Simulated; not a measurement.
**CH7GaGeO2: single points with varied inputs**

How do the results and run time of CH7GaGeO2 respond when the settings are drawn wide?

Method: the settings change from run to run; program: unnamed code, Gaussian basis.

## 1. The relaxed structure

The geometry comes from an earlier relaxation with PBE0-D4 in a triple-zeta def2 set; it is a stationary point, not always the lowest conformer.

SMILES `O[CH2][GaH][O][GeH3]`, 12 atoms, charge 0, spin multiplicity 1.

Atoms are counted from 1 here; the program's logs count them from 0.

Bond lengths: O1–C2 1.417 Å, O1–H6 0.961 Å, C2–Ga3 1.980 Å, C2–H7 1.100 Å, C2–H8 1.100 Å, Ga3–O4 1.791 Å, Ga3–H9 1.557 Å, O4–Ge5 1.765 Å, Ge5–H10 1.544 Å, Ge5–H11 1.544 Å, Ge5–H12 1.536 Å. Angles: C2–O1–H6 108.9°, O1–C2–Ga3 109.3°, O1–C2–H7 112.1°, O1–C2–H8 112.1°, Ga3–C2–H7 108.4°, Ga3–C2–H8 108.4°, H7–C2–H8 106.4°, C2–Ga3–O4 115.4°, C2–Ga3–H9 130.3°, O4–Ga3–H9 114.4°, Ga3–O4–Ge5 131.1°, O4–Ge5–H10 109.7°, O4–Ge5–H11 109.7°, O4–Ge5–H12 107.2°, H10–Ge5–H11 109.2°, H10–Ge5–H12 110.5°, H11–Ge5–H12 110.5°.

Coordinates:

```tsv
atom	x (Å)	y (Å)	z (Å)
O1	-1.61011	-0.49249	2.33307
C2	-0.69850	-0.01641	1.35793
Ga3	-0.83783	-1.13396	-0.27107
O4	0.24780	-0.66691	-1.61722
Ge5	1.43251	0.63460	-1.75383
H6	-1.53635	0.05371	3.11988
H7	-0.89940	1.02903	1.08012
H8	0.34195	-0.04930	1.71393
H9	-1.74485	-2.36216	-0.57402
H10	2.49938	0.48701	-0.64722
H11	0.72654	1.99901	-1.59912
H12	2.07886	0.51788	-3.14245
```

## 2. r2SCANh/def2-SVPD

Set apart from the defaults: coordinates scaled by 0.96, D3(BJ) with three-body dispersion.

File in.yaml:

```yaml
crystal:
  periodic: [false, false, false]
  atoms:
    - {symbol: O, position_ang: [-1.545709, -0.472789, 2.239750]}
    - {symbol: C, position_ang: [-0.670563, -0.015752, 1.303613]}
    - {symbol: Ga, position_ang: [-0.804312, -1.088600, -0.260225]}
    - {symbol: O, position_ang: [0.237888, -0.640231, -1.552533]}
    - {symbol: Ge, position_ang: [1.375211, 0.609214, -1.683674]}
    - {symbol: H, position_ang: [-1.474896, 0.051559, 2.995081]}
    - {symbol: H, position_ang: [-0.863428, 0.987867, 1.036914]}
    - {symbol: H, position_ang: [0.328274, -0.047329, 1.645374]}
    - {symbol: H, position_ang: [-1.675053, -2.267672, -0.551061]}
    - {symbol: H, position_ang: [2.399402, 0.467525, -0.621331]}
    - {symbol: H, position_ang: [0.697474, 1.919053, -1.535151]}
    - {symbol: H, position_ang: [1.995710, 0.497164, -3.016756]}
basis:
  gaussian: {orbitals: def2-SVPD}
hamiltonian: {xc: {name: r2SCANh}, dispersion: d3bjatm}
output: {forces: true}
```

Launch:

```
> dft run in.yaml --threads 4 --pin off --events-out ev --progress --plain --max-ram 10444MiB
```

Output:

```text
Functional definition: r2SCANh
  name "r2SCANh"
  cite "Bursch, Neugebauer, Ehlert & Grimme, J. Chem. Phys. 156, 134105 (2022) doi:10.1063/5.0086040"
  cite "Furness, Kaplan, Ning, Perdew & Sun, J. Phys. Chem. Lett. 11, 8208 (2020) doi:10.1021/acs.jpclett.0c02405"
  cite "Furness, Kaplan, Ning, Perdew & Sun, J. Phys. Chem. Lett. 11, 9248 (2020) doi:10.1021/acs.jpclett.0c03077"
  parent r2scan
  parameter a = 0.1
  parameter k0 = 0.174
  parameter k1 = 0.065
  parameter a1 = 4.9479
  exchange = (1 - a)*r2scan_x(k0 = k0, k1 = k1, a1 = a1) + a*exact_x
  correlation = r2scan_c
1926 factors; integrals over basis functions are off by at most 1.4e-3 eV
mean field evaluation 1: about -114108.4260 eV, gradient 8.1e1 eV
mean field evaluation 2: about -114067.6818 eV, gradient 1.6e2 eV
mean field evaluation 4: about -114119.8276 eV, gradient 1.1e1 eV
mean field evaluation 8: about -114120.0498 eV, gradient 9.1e-1 eV
mean field evaluation 16: about -114120.0513 eV, gradient 2.0e-4 eV
mean field -114120.05125902 eV, -4193.8345304199 hartree, gradient 2.7e-5 eV, S^2 0.000000; 0 other end points of the search recorded, 0 dependent functions left out
the calculation of the forces begins
reference -114120.05127516 eV, -4193.8345310130 hartree; 46, 46 occupied and 152, 152 virtual orbitals, 1926 factors
Total energy: -114120.12526224 eV, -4193.8372499883 hartree
Atom 0 at    -1.545709    -0.472789     2.239750 Å, force    -1.622583    -1.861946     0.005727 eV/Å
Atom 1 at    -0.670563    -0.015752     1.303613 Å, force     0.053611    -0.436293    -0.849725 eV/Å
Atom 2 at    -0.804312    -1.088600    -0.260225 Å, force    -0.869739    -0.672521     0.574441 eV/Å
Atom 3 at     0.237888    -0.640231    -1.552533 Å, force    -0.416558    -1.258305    -1.302026 eV/Å
Atom 4 at     1.375211     0.609214    -1.683674 Å, force     1.059367     1.086194    -0.252268 eV/Å
Atom 5 at    -1.474896     0.051559     2.995081 Å, force    -0.024821     1.163486     2.032911 eV/Å
Atom 6 at    -0.863428     0.987867     1.036914 Å, force    -0.266899     1.868694    -0.527476 eV/Å
Atom 7 at     0.328274    -0.047329     1.645374 Å, force     1.876531     0.006732     0.566697 eV/Å
Atom 8 at    -1.675053    -2.267672    -0.551061 Å, force    -0.577852    -0.757816    -0.150020 eV/Å
Atom 9 at     2.399402     0.467525    -0.621331 Å, force     0.776503    -0.096325     0.810784 eV/Å
Atom 10 at     0.697474     1.919053    -1.535151 Å, force    -0.506193     0.999598     0.121545 eV/Å
Atom 11 at     1.995710     0.497164    -3.016756 Å, force     0.518632    -0.041497    -1.030590 eV/Å
Dipole moment:     0.126078     0.339658     0.331920 e Å
```

Run time: 4.7 s. Hardware: 4 threads of Intel Xeon Platinum 8488C, shared host; peak memory 0.77 GiB.

Largest force 2.470 eV/Å, dipole 2.36 D.

## 3. B97/x2c-TZVPPall

Set apart from the defaults: unrestricted orbitals.

File in.yaml:

```yaml
crystal:
  periodic: [false, false, false]
  atoms:
    - {symbol: O, position_ang: [-1.610113, -0.492488, 2.333073]}
    - {symbol: C, position_ang: [-0.698503, -0.016408, 1.357930]}
    - {symbol: Ga, position_ang: [-0.837825, -1.133959, -0.271067]}
    - {symbol: O, position_ang: [0.247800, -0.666907, -1.617222]}
    - {symbol: Ge, position_ang: [1.432512, 0.634598, -1.753827]}
    - {symbol: H, position_ang: [-1.536350, 0.053708, 3.119876]}
    - {symbol: H, position_ang: [-0.899404, 1.029028, 1.080118]}
    - {symbol: H, position_ang: [0.341953, -0.049302, 1.713931]}
    - {symbol: H, position_ang: [-1.744846, -2.362158, -0.574022]}
    - {symbol: H, position_ang: [2.499377, 0.487005, -0.647220]}
    - {symbol: H, position_ang: [0.726536, 1.999013, -1.599116]}
    - {symbol: H, position_ang: [2.078865, 0.517880, -3.142454]}
basis:
  gaussian: {orbitals: x2c-TZVPPall}
magnetization: {spin_polarized: true, initial_magnetization: 0}
hamiltonian: {xc: {name: B97}}
output: {forces: true}
```

The command is unchanged.

Output:

```text
Functional definition: B97
  name "B97"
  cite "Becke, J. Chem. Phys. 107, 8554 (1997) doi:10.1063/1.475007"
  parameter cx = 0.1943
  parameter cx0 = 0.8094
  parameter cx1 = 0.5073
  parameter cx2 = 0.7481
  parameter css0 = 0.1737
  parameter css1 = 2.3487
  parameter css2 = -2.4868
  parameter cos0 = 0.9454
  parameter cos1 = 0.7471
  parameter cos2 = -4.5961
  exchange = spin_sum(e_x_unif_s*poly(b97_u_x, cx0, cx1, cx2)) + cx*exact_x
  correlation = spin_sum(e_c_pw_same_spin*poly(b97_u_same, css0, css1, css2))
      + integral(e_c_pw_opposite_spin*poly(b97_u_opposite, cos0, cos1, cos2))
1712 factors; their error is unknown
mean field evaluation 1: about -115238.2574 eV, gradient 6.0e1 eV
mean field evaluation 2: about -115189.5959 eV, gradient 1.2e2 eV
mean field evaluation 4: about -115250.1239 eV, gradient 8.0e0 eV
mean field evaluation 8: about -115250.3352 eV, gradient 1.8e-1 eV
mean field evaluation 16: about -115250.5866 eV, gradient 2.6e-4 eV
mean field -115250.58664162 eV, -4235.3809394261 hartree, gradient 2.3e-5 eV, S^2 0.000000; 0 other end points of the search recorded, 0 dependent functions left out
the calculation of the forces begins
reference -115250.58667345 eV, -4235.3809405960 hartree; 46, 46 occupied and 241, 241 virtual orbitals, 1712 factors
Total energy: -115250.58667345 eV, -4235.3809405960 hartree
Relativity: scalar
Atom 0 at    -1.610113    -0.492488     2.333073 Å, force    -0.179073    -0.085323     0.206143 eV/Å
Atom 1 at    -0.698503    -0.016408     1.357930 Å, force     0.164412     0.125540    -0.110496 eV/Å
Atom 2 at    -0.837825    -1.133959    -0.271067 Å, force    -0.193700    -0.180942     0.074017 eV/Å
Atom 3 at     0.247800    -0.666907    -1.617222 Å, force    -0.071020    -0.176290    -0.158336 eV/Å
Atom 4 at     1.432512     0.634598    -1.753827 Å, force     0.244245     0.258699    -0.044464 eV/Å
Atom 5 at    -1.536350     0.053708     3.119876 Å, force    -0.013943    -0.003988     0.020617 eV/Å
Atom 6 at    -0.899404     1.029028     1.080118 Å, force    -0.009547     0.017430    -0.006700 eV/Å
Atom 7 at     0.341953    -0.049302     1.713931 Å, force     0.018717    -0.007091     0.007508 eV/Å
Atom 8 at    -1.744846    -2.362158    -0.574022 Å, force     0.069222     0.084192     0.008177 eV/Å
Atom 9 at     2.499377     0.487005    -0.647220 Å, force    -0.025153     0.005188    -0.035406 eV/Å
Atom 10 at     0.726536     1.999013    -1.599116 Å, force     0.023379    -0.035650    -0.009619 eV/Å
Atom 11 at     2.078865     0.517880    -3.142454 Å, force    -0.027541    -0.001764     0.048558 eV/Å
Dipole moment:     0.117224     0.333400     0.338687 e Å
```

Wall time 12 s (4 threads of Intel Xeon Platinum 8488C, shared host); peak memory 1.5 GiB.

Largest force 0.359 eV/Å, dipole 2.35 D, ⟨S²⟩ 0.000.

## 4. PBE0/def2-TZVPP

Set apart from the defaults: charge +1, multiplicity 2.

in.yaml: that of step 3 with these lines changed.

```diff
@@ -16,5 +16,6 @@
 basis:
-  gaussian: {orbitals: x2c-TZVPPall}
-magnetization: {spin_polarized: true, initial_magnetization: 0}
-hamiltonian: {xc: {name: B97}}
+  gaussian: {orbitals: def2-TZVPP}
+total_charge: 1
+magnetization: {spin_polarized: true, initial_magnetization: 1}
+hamiltonian: {xc: {name: PBE0}}
 output: {forces: true}
```

The command is unchanged.

Output:

```text
Functional definition: PBE0
  name "PBE0"
  cite "Adamo & Barone, J. Chem. Phys. 110, 6158 (1999) doi:10.1063/1.478522"
  cite "Perdew, Burke & Ernzerhof, Phys. Rev. Lett. 77, 3865 (1996) doi:10.1103/PhysRevLett.77.3865"
  parent pbe
  parameter a = 0.25
  parameter kappa = 0.804
  parameter beta = 0.06672455060314922
  exchange = (1 - a)*pbe_x(kappa = kappa, mu = beta*pi^2/3) + a*exact_x
  correlation = pbe_c(beta = beta)
1709 factors; their error is unknown
mean field evaluation 1: about -114090.5535 eV, gradient 7.8e1 eV
mean field evaluation 2: about -113820.5919 eV, gradient 2.0e2 eV
mean field evaluation 4: about -114105.8083 eV, gradient 4.3e1 eV
mean field evaluation 8: about -114114.3765 eV, gradient 3.2e0 eV
mean field evaluation 16: about -114114.8936 eV, gradient 3.0e-2 eV
mean field evaluation 32: about -114114.8937 eV, gradient 6.9e-5 eV
mean field -114114.89367419 eV, -4193.6449926732 hartree, gradient 1.9e-5 eV, S^2 0.761361; 4 other end points of the search recorded, 0 dependent functions left out
the calculation of the forces begins
reference -114114.89371066 eV, -4193.6449940137 hartree; 46, 45 occupied and 241, 242 virtual orbitals, 1709 factors
Total energy: -114114.89371066 eV, -4193.6449940137 hartree
Atom 0 at    -1.610113    -0.492488     2.333073 Å, force     1.182925     0.270490    -1.857111 eV/Å
Atom 1 at    -0.698503    -0.016408     1.357930 Å, force    -0.651841     1.055372     3.061926 eV/Å
Atom 2 at    -0.837825    -1.133959    -0.271067 Å, force    -0.235883    -1.199703    -1.576518 eV/Å
Atom 3 at     0.247800    -0.666907    -1.617222 Å, force    -0.719274    -0.133110     1.218972 eV/Å
Atom 4 at     1.432512     0.634598    -1.753827 Å, force     1.257020     1.227625    -0.489467 eV/Å
Atom 5 at    -1.536350     0.053708     3.119876 Å, force    -0.121408     0.052098     0.327498 eV/Å
Atom 6 at    -0.899404     1.029028     1.080118 Å, force    -0.328470    -0.190860    -0.581140 eV/Å
Atom 7 at     0.341953    -0.049302     1.713931 Å, force     0.130418    -0.588525    -0.350044 eV/Å
Atom 8 at    -1.744846    -2.362158    -0.574022 Å, force    -0.062524     0.097767     0.290688 eV/Å
Atom 9 at     2.499377     0.487005    -0.647220 Å, force    -0.156306    -0.269537    -0.010663 eV/Å
Atom 10 at     0.726536     1.999013    -1.599116 Å, force    -0.209717    -0.218024    -0.043208 eV/Å
Atom 11 at     2.078865     0.517880    -3.142454 Å, force    -0.084939    -0.103594     0.009067 eV/Å
Dipole moment:    -0.128133     0.258641     0.702723 e Å
```

It took 16 s on 4 threads of Intel Xeon Platinum 8488C, shared host; peak memory 1.3 GiB.

Largest force 3.304 eV/Å, ⟨S²⟩ 0.761.

## 5. B97M-V/aug-cc-pVDZ

This run has charge -1, multiplicity 2, density fitting with def2-universal-jkfit, the search for lower states set to light.

in.yaml: that of step 4 with these lines changed.

```diff
@@ -16,6 +16,7 @@
 basis:
-  gaussian: {orbitals: def2-TZVPP}
-total_charge: 1
+  gaussian: {orbitals: aug-cc-pVDZ, fitting: {mean_field: def2-universal-jkfit}}
+total_charge: -1
 magnetization: {spin_polarized: true, initial_magnetization: 1}
-hamiltonian: {xc: {name: PBE0}}
+hamiltonian: {xc: {name: B97M-V}}
+scf: {lower_state_search: light}
 output: {forces: true}
```

The command is unchanged.

Output:

```text
Functional definition: B97M-V
  name "B97M-V"
  cite "Mardirossian & Head-Gordon, J. Chem. Phys. 142, 074111 (2015) doi:10.1063/1.4907719"
  cite "Becke, J. Chem. Phys. 107, 8554 (1997) doi:10.1063/1.475007"
  cite "Vydrov & Van Voorhis, J. Chem. Phys. 133, 244103 (2010) doi:10.1063/1.3521275"
  # Of w^i u^j: cxij and so on, Table III.
  parameter cx00 = 1.000
  parameter cx01 = 1.308
  parameter cx02 = 1.901
  parameter cx10 = 0.416
  parameter cx11 = 3.070
  parameter css00 = 1.000
  parameter css02 = -1.855
  parameter css10 = -5.668
  parameter css32 = -20.497
  parameter css42 = -20.364
  parameter cos00 = 1.000
  parameter cos01 = 1.573
  parameter cos03 = -6.298
  parameter cos10 = 2.535
  parameter cos32 = -6.427
  parameter b = 6.0
  parameter c = 0.01
  gx(w, u) = cx00 + cx01*u + cx02*u^2 + (cx10 + cx11*u)*w
  gss(w, u) = css00 + css02*u^2 + css10*w + (css32*w^3 + css42*w^4)*u^2
  gos(w, u) = cos00 + cos01*u + cos03*u^3 + cos10*w + cos32*w^3*u^2
  exchange = spin_sum(e_x_unif_s*gx(b97_w, b97_u_x))
  correlation = spin_sum(e_c_pw_mod_same_spin*gss(b97_w, b97_u_same))
      + integral(e_c_pw_mod_opposite_spin*gos(b97_w_opposite, b97_u_opposite)) + vv10(b, c)
887 factors; integrals over basis functions are off by at most 3.6e-1 eV
mean field evaluation 1: about -114110.5409 eV, gradient 4.1e1 eV
mean field evaluation 2: about -114003.1007 eV, gradient 1.3e2 eV
mean field evaluation 4: about -114117.7461 eV, gradient 1.1e1 eV
mean field evaluation 8: about -114118.6779 eV, gradient 2.5e0 eV
mean field evaluation 16: about -114118.8346 eV, gradient 1.4e-1 eV
mean field evaluation 32: about -114118.6436 eV, gradient 1.6e0 eV
mean field evaluation 64: about -114118.8366 eV, gradient 4.1e-6 eV
mean field evaluation 96: about -114118.6293 eV, gradient 1.7e0 eV
mean field evaluation 128: about -114118.7514 eV, gradient 3.3e-2 eV
mean field -114118.83659493 eV, -4193.7898923380 hartree, gradient 4.3e-6 eV, S^2 0.752024; 20 other end points of the search recorded, 0 dependent functions left out
the calculation of the forces begins
reference -114118.83669469 eV, -4193.7898960041 hartree; 47, 46 occupied and 157, 158 virtual orbitals, 887 factors
Total energy: -114118.83669469 eV, -4193.7898960041 hartree
Atom 0 at    -1.610113    -0.492488     2.333073 Å, force    -0.313770    -0.271495     0.110418 eV/Å
Atom 1 at    -0.698503    -0.016408     1.357930 Å, force     0.185917     0.087411    -0.406947 eV/Å
Atom 2 at    -0.837825    -1.133959    -0.271067 Å, force    -0.591603    -0.014776     0.482774 eV/Å
Atom 3 at     0.247800    -0.666907    -1.617222 Å, force     0.286555    -0.291462    -0.678187 eV/Å
Atom 4 at     1.432512     0.634598    -1.753827 Å, force    -0.064285     0.176790     0.164315 eV/Å
Atom 5 at    -1.536350     0.053708     3.119876 Å, force     0.063082     0.197477     0.216199 eV/Å
Atom 6 at    -0.899404     1.029028     1.080118 Å, force     0.019787    -0.014589     0.009152 eV/Å
Atom 7 at     0.341953    -0.049302     1.713931 Å, force     0.196313     0.047830     0.252462 eV/Å
Atom 8 at    -1.744846    -2.362158    -0.574022 Å, force    -0.035773    -0.153189    -0.056240 eV/Å
Atom 9 at     2.499377     0.487005    -0.647220 Å, force     0.138651     0.029644     0.053887 eV/Å
Atom 10 at     0.726536     1.999013    -1.599116 Å, force    -0.008708     0.194257     0.000311 eV/Å
Atom 11 at     2.078865     0.517880    -3.142454 Å, force     0.123832     0.012102    -0.148142 eV/Å
Dipole moment:     0.268095    -0.386262    -0.192174 e Å
```

Wall time 2.6 min (4 threads of Intel Xeon Platinum 8488C, shared host); peak memory 0.99 GiB.

Largest force 0.792 eV/Å, ⟨S²⟩ 0.752.

## 6. wB97X-V/def2-SVP

Options: atoms shaken by 0.15 Å, the search for lower states set to light.

File in.yaml:

```yaml
crystal:
  periodic: [false, false, false]
  atoms:
    - {symbol: O, position_ang: [-1.554287, -0.363458, 2.465837]}
    - {symbol: C, position_ang: [-0.684406, 0.202383, 1.295877]}
    - {symbol: Ga, position_ang: [-0.818787, -1.255863, -0.122980]}
    - {symbol: O, position_ang: [0.182381, -0.822135, -1.854890]}
    - {symbol: Ge, position_ang: [1.509332, 0.727285, -1.727590]}
    - {symbol: H, position_ang: [-1.537805, 0.004007, 3.028739]}
    - {symbol: H, position_ang: [-0.977391, 1.040798, 0.811207]}
    - {symbol: H, position_ang: [0.118741, -0.076319, 1.764279]}
    - {symbol: H, position_ang: [-1.605966, -2.151105, -0.662318]}
    - {symbol: H, position_ang: [2.613791, 0.455444, -0.701929]}
    - {symbol: H, position_ang: [0.863427, 2.299381, -1.567097]}
    - {symbol: H, position_ang: [2.222170, 0.502032, -3.284407]}
basis:
  gaussian: {orbitals: def2-SVP}
hamiltonian: {xc: {name: wB97X-V}}
scf: {lower_state_search: light}
```

Same command.

Output:

```text
Functional definition: wB97X-V
  name "wB97X-V"
  cite "Mardirossian & Head-Gordon, Phys. Chem. Chem. Phys. 16, 9904 (2014) doi:10.1039/C3CP54374A"
  cite "Becke, J. Chem. Phys. 107, 8554 (1997) doi:10.1063/1.475007"
  cite "Vydrov & Van Voorhis, J. Chem. Phys. 133, 244103 (2010) doi:10.1063/1.3521275"
  parameter omega = 0.3/bohr
  parameter cx = 0.167
  parameter cx1 = 0.603
  parameter cx2 = 1.194
  parameter css0 = 0.556
  parameter css1 = -0.257
  parameter cos0 = 1.219
  parameter cos1 = -1.850
  parameter b = 6.0
  parameter c = 0.01
  exchange = spin_sum(e_x_unif_sr(omega)*poly(b97_u_x, 1 - cx, cx1, cx2)) + cx*exact_x_sr(omega) + exact_x_lr(omega)
  correlation = spin_sum(e_c_pw_same_spin*poly(b97_u_same, css0, css1))
      + integral(e_c_pw_opposite_spin*poly(b97_u_opposite, cos0, cos1)) + vv10(b, c)
1392 factors; integrals over basis functions are off by at most 1.4e-3 eV
374 factors; integrals over basis functions are off by at most 6.6e-6 eV
mean field evaluation 1: about -114093.0758 eV, gradient 7.3e1 eV
mean field evaluation 2: about -114070.1609 eV, gradient 1.3e2 eV
mean field evaluation 4: about -114103.1433 eV, gradient 5.5e0 eV
mean field evaluation 8: about -114103.2591 eV, gradient 4.1e-1 eV
mean field evaluation 16: about -114103.2600 eV, gradient 8.7e-4 eV
mean field -114103.25998824 eV, -4193.2174626003 hartree, gradient 4.9e-5 eV, S^2 0.000000; 0 other end points of the search recorded, 0 dependent functions left out
reference -114103.25998596 eV, -4193.2174625165 hartree; 46, 46 occupied and 95, 95 virtual orbitals, 1392 factors
Total energy: -114103.25998596 eV, -4193.2174625165 hartree
```

Wall time 3.9 s (4 threads of Intel Xeon Platinum 8488C, shared host); peak memory 0.59 GiB.

## 7. wB97/def2-TZVPP

Options: charge +1, multiplicity 2, restricted open-shell orbitals.

File in.yaml:

```yaml
crystal:
  periodic: [false, false, false]
  atoms:
    - {symbol: O, position_ang: [-1.610113, -0.492488, 2.333073]}
    - {symbol: C, position_ang: [-0.698503, -0.016408, 1.357930]}
    - {symbol: Ga, position_ang: [-0.837825, -1.133959, -0.271067]}
    - {symbol: O, position_ang: [0.247800, -0.666907, -1.617222]}
    - {symbol: Ge, position_ang: [1.432512, 0.634598, -1.753827]}
    - {symbol: H, position_ang: [-1.536350, 0.053708, 3.119876]}
    - {symbol: H, position_ang: [-0.899404, 1.029028, 1.080118]}
    - {symbol: H, position_ang: [0.341953, -0.049302, 1.713931]}
    - {symbol: H, position_ang: [-1.744846, -2.362158, -0.574022]}
    - {symbol: H, position_ang: [2.499377, 0.487005, -0.647220]}
    - {symbol: H, position_ang: [0.726536, 1.999013, -1.599116]}
    - {symbol: H, position_ang: [2.078865, 0.517880, -3.142454]}
basis:
  gaussian: {orbitals: def2-TZVPP}
total_charge: 1
magnetization: {spin_polarized: false, initial_magnetization: 1}
hamiltonian: {xc: {name: wB97}}
```

Launched as before.

Output:

```text
Functional definition: wB97
  name "wB97"
  cite "Chai & Head-Gordon, J. Chem. Phys. 128, 084106 (2008) doi:10.1063/1.2834918"
  cite "Becke, J. Chem. Phys. 107, 8554 (1997) doi:10.1063/1.475007"
  parameter omega = 0.4/bohr
  parameter cx1 = 1.13116
  parameter cx2 = -2.74915
  parameter cx3 = 12.0900
  parameter cx4 = -5.71642
  parameter css1 = -2.55352
  parameter css2 = 11.8926
  parameter css3 = -26.9452
  parameter css4 = 17.0927
  parameter cos1 = 3.99051
  parameter cos2 = -17.0066
  parameter cos3 = 1.07292
  parameter cos4 = 8.88211
  # The coefficients of nought are those of the uniform gas.
  exchange = spin_sum(e_x_unif_sr(omega)*poly(b97_u_x, 1, cx1, cx2, cx3, cx4)) + exact_x_lr(omega)
  correlation = spin_sum(e_c_pw_same_spin*poly(b97_u_same, 1, css1, css2, css3, css4))
      + integral(e_c_pw_opposite_spin*poly(b97_u_opposite, 1, cos1, cos2, cos3, cos4))
1621 factors; their error is unknown
492 factors; integrals over basis functions are off by at most 2.1e-5 eV
mean field evaluation 1: about -114125.5952 eV, gradient 9.7e1 eV
mean field evaluation 2: about -114089.9317 eV, gradient 1.5e2 eV
mean field evaluation 4: about -114141.4093 eV, gradient 1.0e1 eV
mean field evaluation 8: about -114141.6789 eV, gradient 3.5e-1 eV
mean field evaluation 16: about -114141.6461 eV, gradient 6.8e-3 eV
mean field evaluation 32: about -114140.8344 eV, gradient 1.3e1 eV
mean field -114141.64609411 eV, -4194.6281259720 hartree, gradient 4.0e-5 eV, S^2 0.750000; 8 other end points of the search recorded, 0 dependent functions left out
reference -114141.64608149 eV, -4194.6281255083 hartree; 46, 45 occupied and 241, 242 virtual orbitals, 1621 factors
Total energy: -114141.64608149 eV, -4194.6281255083 hartree
```

It took 25 s on 4 threads of Intel Xeon Platinum 8488C, shared host; peak memory 1.1 GiB.

[end of part 1 of 2]
